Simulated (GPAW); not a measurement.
Runs of GPAW 26.7.0 on AgRh. The structure is hexagonal, space group P-6m2 (No. 187). Conventional cell: a = 2.778 Å, b = 2.778 Å, c = 4.809 Å, α = 90.00°, β = 90.00°, γ = 120.00°. Ag (site symmetry -6m2) has 6 Ag at 2.78 Å and 6 Rh at 2.89 Å as nearest neighbours. Around Rh (site symmetry -6m2) lie 6 Rh at 2.78 Å and 6 Ag at 2.89 Å. The cell comes from a database or a generator and needn't be the stable form of this composition.

| task | level | potentials or basis | cell | k mesh | cutoff (eV) | optimizer | fmax | max steps | convergence | eta | gap on the mesh (eV) | pressure (GPa) | relaxed volume (Å³/atom) |
| --- | --- | --- | --- | --- | --- | --- | --- | --- | --- | --- | --- | --- | --- |
| relaxation of cell and atoms | PBEsol+D3 | PAW data sets generated in the run's folder for this functional, pw | relaxed | 8 × 8 × 4 | 600 | BFGS | 0.02 eV/Å | 60 | density=1e-05 forces=0.0001 | - | none | 0.1 | (b) |
| relaxation of cell and atoms | PBEsol | PAW data sets generated in the run's folder for this functional, pw | relaxed | 8 × 8 × 4 | 600 | BFGS | 0.02 eV/Å | 60 | density=1e-05 forces=0.0001 | - | none | -0.1 | 15.11 |
| relaxation of cell and atoms | PBEsol+D3(BJ) | PAW data sets generated in the run's folder for this functional, pw | relaxed | 8 × 8 × 4 | 600 | BFGS | 0.02 eV/Å | 60 | density=1e-05 forces=0.0001 | - | none | 0.0 | (a) |
| relaxation of cell and atoms | PBEsol+D4 | PAW data sets generated in the run's folder for this functional, pw | relaxed | 8 × 8 × 4 | 600 | BFGS | 0.02 eV/Å | 60 | density=1e-05 forces=0.0001 | - | none | 0.0 | 14.79 |
| relaxation of cell and atoms | PBEsol+D3(BJ)+ATM | PAW data sets generated in the run's folder for this functional, pw | relaxed | 8 × 8 × 4 | 600 | BFGS | 0.02 eV/Å | 60 | density=1e-05 forces=0.0001 | - | none | 0.0 | 14.73 |
| optical spectrum | LDA | the program's PAW data sets (release 1.2.1) made for this functional, pw | as given | 9 × 9 × 5 | 500 | - | - | - | - | 0.1 eV | none | - | - |

Alike in all rows: no spin polarisation; smearing fermi-dirac 0.05 eV.

Q: Estimate the missing entries.

A: (a) 14.61; (b) 14.66.

Caveats: the real-space grid changes only in steps as the cell moves (some runs); pairwise dispersion overbinds metals, which lowers pressure and volume (some runs); the intraband term hangs on this k mesh (some runs); the long-wavelength limit can be off by several per cent where d states take part (some runs); independent-particle spectra lack excitons (some runs).

A k mesh can miss the band edges, and the runs leave out spin-orbit coupling on Ag, Rh.

A gap of «none» marks a metal or a gap under the smearing width.

Runs at the PBE level aren't shown here.

Run times: 6 timed runs behind this (inputs of 2 atoms) took 69 s to 5 min of wall time each (median 75 s), on one thread of Arm Neoverse V1 or Intel Xeon Platinum 8488C (Sapphire Rapids). For example: PBEsol+D3 cell relaxation, 69 s; PBEsol+D3(BJ) cell relaxation, 69 s; PBEsol cell relaxation, 77 s; PBEsol+D4 cell relaxation, 89 s. This isn't a like-for-like benchmark. The hosts were shared, so the times are rough.
